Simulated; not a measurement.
**ThAs: stress in a strained cell**

Aim: deform ThAs (x and y strained by +1 %, z held) and compute stress, forces and field gradients with LAPW, PAW and all-electron datasets made for the crystal.

Computed with an electronic-structure code (DFT PBE, scalar-relativistic, unless a step's input says otherwise).

**1. The system as given**

It takes space group Fm-3m (No. 225, cubic). Conventional cell: a = 5.972 Å, b = 5.972 Å, c = 5.972 Å, α = 90.00°, β = 90.00°, γ = 90.00°. Th (site symmetry m-3m) has 6 As at 2.99 Å as nearest neighbours. Around As (site symmetry m-3m) lie 6 Th at 2.99 Å.

Structure file:

```
CELL_PARAMETERS angstrom
0.00000 2.98600 2.98600
2.98600 0.00000 2.98600
2.98600 2.98600 0.00000
ATOMIC_POSITIONS crystal
Th 0.00000 0.00000 0.00000
As 0.50000 0.50000 0.50000
```

Atoms are numbered in the order of the input: Th1, As2.

**2. After the deformation**

Space group Fm-3m before, I4/mmm after.

**3. LAPW, all electrons**

input.yaml reads:

```yaml
crystal:
  lattice:
    - [0.0, 3.01586, 2.986]
    - [3.01586, 0.0, 2.986]
    - [3.01586, 3.01586, 0.0]
  atoms:
    - { symbol: Th, position: [0.0, 0.0, 0.0] }
    - { symbol: As, position: [0.5, 0.5, 0.5] }
kpoints:
  mp_grid: { grid: [10, 10, 10] }
scf:
  occupations: { method: fermi_dirac, width: 0.05 }
hamiltonian:
  xc: pbe
  pseudopotentials: { kind: all_electron, lapw: { basis_error: 0.00025 } }
output:
  forces: true
  stress: true
  eigenvalues: true
```

Output, cut to the lines that bear on the results:

```text
LAPW: plane waves up to 7.671 Å⁻¹, error target 2.5e-4 eV per atom; small_component_spin mean_spin; As in spheres of 1.466 Å, 23 of its electrons in bands, Dirac shells []; Th in spheres of 1.520 Å, 44 of its electrons in bands, Dirac shells []
[...]
Pseudopotentials: kind: all_electron
Pseudopotential: Th, LAPW, valence charge 44, Koelling and Harmon's equation, gaussian nucleus
Pseudopotential: As, LAPW, valence charge 23, Koelling and Harmon's equation, gaussian nucleus
Functional definition: PBE
[...]
Crystal: 2 atoms, lattice volume = 54.318 Å³
Basis set: ecut = 224.18761865119959 eV, 411 PW (Γ), exchange–correlation at level 2
Bands: 41, of which v1, the nominal top of the filled ones, is band 34 counted from 1 (33 counted from 0)
Symmetry: 16 space group operations
Space group: I4/mmm (ITA 139), of the structure as read, at distance tolerance 3.8e-5 Å
k-points: 102 of 1000
[...]
SCF iter   1: F=—  HF=-780829.650563 eV  |F-HF|=—  |Δ(HF+E_count)|=         —  Δρ=2.24e-2  dr2=5.74e-1  ethr=8.56e-4  ⟨swp⟩=2.1  Hψ=25443  notcnv=0
[...]
the basis was enlarged: its passes take 391.3 KiB over the memory plan, 1 of 1 planned eigensolver slots
[...]
SCF iter  10: F=-780829.511626 eV  HF=-780829.511626 eV  |F-HF|=1.34e-8  |Δ(HF+E_count)|=   8.95e-8  Δρ=5.36e-6  dr2=3.38e-8  ethr=2.26e-10  ⟨swp⟩=3.0  Hψ=13034  notcnv=0
[...]
SCF converged after 10 iterations
Free energy (F): -780829.511626 eV
[...]
E sigma→0 (E₀):  -780829.505598 eV
Entropy (-TS):   -0.012055 eV (-6.027 meV/atom)
Fermi energy:    17.103734 eV
[...]
--- Forces (eV/Å), atoms counted from 1 ---
  atom   1  Th     0.00000000     0.00000000     0.00000000
  atom   2  As    -0.00000000     0.00000000    -0.00000000
[...]
--- Stress (GPa, compression-positive) ---
       -0.709727       0.000000       0.000000
        0.000000      -0.709727      -0.000000
        0.000000      -0.000000       1.456493
  P = ⅓ Tr σ = 0.0123 GPa (0.123 kbar)
--- Band table (eV; the first three rows and the last of 102) ---
[...]
```

It took 25 s on 1 thread, shared host.

This run gives: pressure 0.01 GPa; no gap.

**4. PAW with frozen cores**

Edit input.yaml of step 3 so:

```diff
@@ -14,3 +14,3 @@
   xc: pbe
-  pseudopotentials: { kind: all_electron, lapw: { basis_error: 0.00025 } }
+  pseudopotentials: { kind: paw }
 output:
@@ -19 +19,2 @@
   eigenvalues: true
+  efg: { contact_densities: true }
```

Output, cut to the lines that bear on the results:

```text
Th: output.efg is read without spin–orbit coupling, which moves field gradients at and beside such atoms by some per cent and up to a factor of two; PAW files take it under magnetization.noncollinear and magnetization.spin_orbit
[...]
Pseudopotentials: kind: paw
Pseudopotential: Th, paw, valence charge 12, recommended cutoff 420 eV (normal)
Pseudopotential: As, paw, valence charge 15, recommended cutoff 420 eV (normal)
[... 1 set-up line as earlier in the session ...]
[...]
Crystal: 2 atoms, lattice volume = 54.318 Å³
Basis set: ecut = 420 eV, 1065 PW (Γ), exchange–correlation on 60×60×60 points (8 copies of the dense FFT grid, shifted against one another)
Bands: 18, of which v1, the nominal top of the filled ones, is band 14 counted from 1 (13 counted from 0)
[... 2 set-up lines as earlier in the session ...]
k-points: 102 of 1000
[...]
  atom   1  Th    -0.00000000     0.00000000    -0.00000000
  atom   2  As     0.00000000     0.00000000    -0.00000000
[...]
--- Stress (GPa, compression-positive) ---
       -0.751057       0.000000       0.000000
        0.000000      -0.751057       0.000000
        0.000000      -0.000000       1.413855
  P = ⅓ Tr σ = -0.0294 GPa (-0.294 kbar)
--- PAW observables at the nuclei: V_zz in 10²¹ V/m², potentials from the cell's mean, atoms counted from 1 ---
  atom   1  Th V_zz =    -3.827110   η = 0.0000   by run symmetry: allowed
            electrostatic potential = -20417.960387 V   contact ρ = 31074641.469296 e/Å³
  atom   2  As V_zz =    -1.118895   η = 0.0000   by run symmetry: allowed
            electrostatic potential = -4522.257912 V   contact ρ = 235490.284959 e/Å³
--- Band table (eV; the first three rows and the last of 102) ---
  k-point 0: bands = ["-26.2772", "-21.5629", "-21.5603", "-21.5452", "-21.5426", "-21.5426", "-4.0203", "-4.0142", "-4.0142", "2.0371", "12.0347", "12.0347", "12.0734", "13.7486", "13.7486", "13.8360", "14.6670", "14.8612"]
[...]
```

It took 4.6 s on 1 thread, shared host.

Result: pressure -0.03 GPa; no gap; Vzz Th1 -3.83 (η = 0.00), As2 -1.12 (η = 0.00) (10²¹ V/m²).

**5. All-electron PAW on datasets made for the crystal**

Edit input.yaml of step 4 so:

```diff
@@ -14,3 +14,3 @@
   xc: pbe
-  pseudopotentials: { kind: paw }
+  pseudopotentials: { kind: all_electron, datasets: crystal }
 output:
```

Output, cut to the lines that bear on the results:

```text
[...]
Th: output.efg is read without spin–orbit coupling, which moves field gradients at and beside such atoms by some per cent and up to a factor of two; PAW files take it under magnetization.noncollinear and magnetization.spin_orbit
[...]
[... 1 set-up line as earlier in the session ...]
Pseudopotential: Th, paw, valence charge 12, recommended cutoff 300 eV (normal), Koelling and Harmon's equation, gaussian nucleus
Pseudopotential: As, paw, valence charge 15, recommended cutoff 300 eV (normal), Koelling and Harmon's equation, gaussian nucleus
[... 1 set-up line as earlier in the session ...]
[...]
Crystal: 2 atoms, lattice volume = 54.318 Å³
Basis set: ecut = 300 eV, 629 PW (Γ), exchange–correlation on 48×48×50 points (8 copies of the dense FFT grid, shifted against one another)
Bands: 18, of which v1, the nominal top of the filled ones, is band 14 counted from 1 (13 counted from 0)
[... 1 set-up line as earlier in the session ...]
[...]
  atom   1  Th    -0.00000000     0.00000000    -0.00000000
  atom   2  As     0.00000000    -0.00000000    -0.00000000
[...]
--- Stress (GPa, compression-positive) ---
       -0.710742       0.000000       0.000000
        0.000000      -0.710742      -0.000000
        0.000000      -0.000000       1.455050
  P = ⅓ Tr σ = 0.0112 GPa (0.112 kbar)
--- PAW observables at the nuclei: V_zz in 10²¹ V/m², potentials from the cell's mean, atoms counted from 1 ---
  atom   1  Th V_zz =    -3.837340   η = 0.0000   by run symmetry: allowed
            electrostatic potential = -20418.119998 V   contact ρ = 31047103.877671 e/Å³
  atom   2  As V_zz =    -1.120458   η = 0.0000   by run symmetry: allowed
            electrostatic potential = -4522.179944 V   contact ρ = 235561.623632 e/Å³
--- Band table (eV; the first three rows and the last of 102) ---
  k-point 0: bands = ["-22.8237", "-18.1265", "-18.1243", "-18.1088", "-18.1065", "-18.1065", "-0.5712", "-0.5648", "-0.5648", "5.4834", "15.4822", "15.4822", "15.5209", "17.1941", "17.1941", "17.2815", "18.1196"]
[...]
```

It took 16 s on 1 thread, shared host.

Read from it: pressure 0.01 GPa; no gap; Vzz Th1 -3.84 (η = 0.00), As2 -1.12 (η = 0.00) (10²¹ V/m²).

**6. Stress and forces compared**

Stress (GPa, compression positive):

```csv
method,xx,yy,zz,yz,xz,xy
LAPW,-0.71,-0.71,1.46,0.00,0.00,0.00
PAW,-0.75,-0.75,1.41,0.00,0.00,0.00
crystal datasets,-0.71,-0.71,1.46,0.00,0.00,0.00
```

| method | pressure (GPa) | Vzz Th1 (10²¹ V/m²) | Vzz As2 (10²¹ V/m²) | SCF cycles, all passes | time |
| --- | --- | --- | --- | --- | --- |
| LAPW | 0.01 | – | – | 10 | 25 s |
| PAW | -0.03 | -3.83 | -1.12 | 6 | 4.6 s |
| crystal datasets | 0.01 | -3.84 | -1.12 | 10 | 16 s |

**7. Outcome**

```
                                 quantity                                            value
                                 pressure  LAPW 0.01, PAW -0.03, crystal datasets 0.01 GPa
largest shear or deviatoric stress (LAPW)                                         1.44 GPa
```

The largest part of the stress beyond the pressure is 1.44 GPa in size, in the zz component; the atoms are carried along and not relaxed. No run of the undeformed cell stands beside it, so the pressure holds what the given cell had before the change. PAW: stress within 0.04 GPa of LAPW. Crystal datasets: stress within 0.01 GPa of LAPW. Spin-orbit coupling is left out, though the cell holds Th; in elements this heavy it can shift bands and gaps by tenths of an eV.
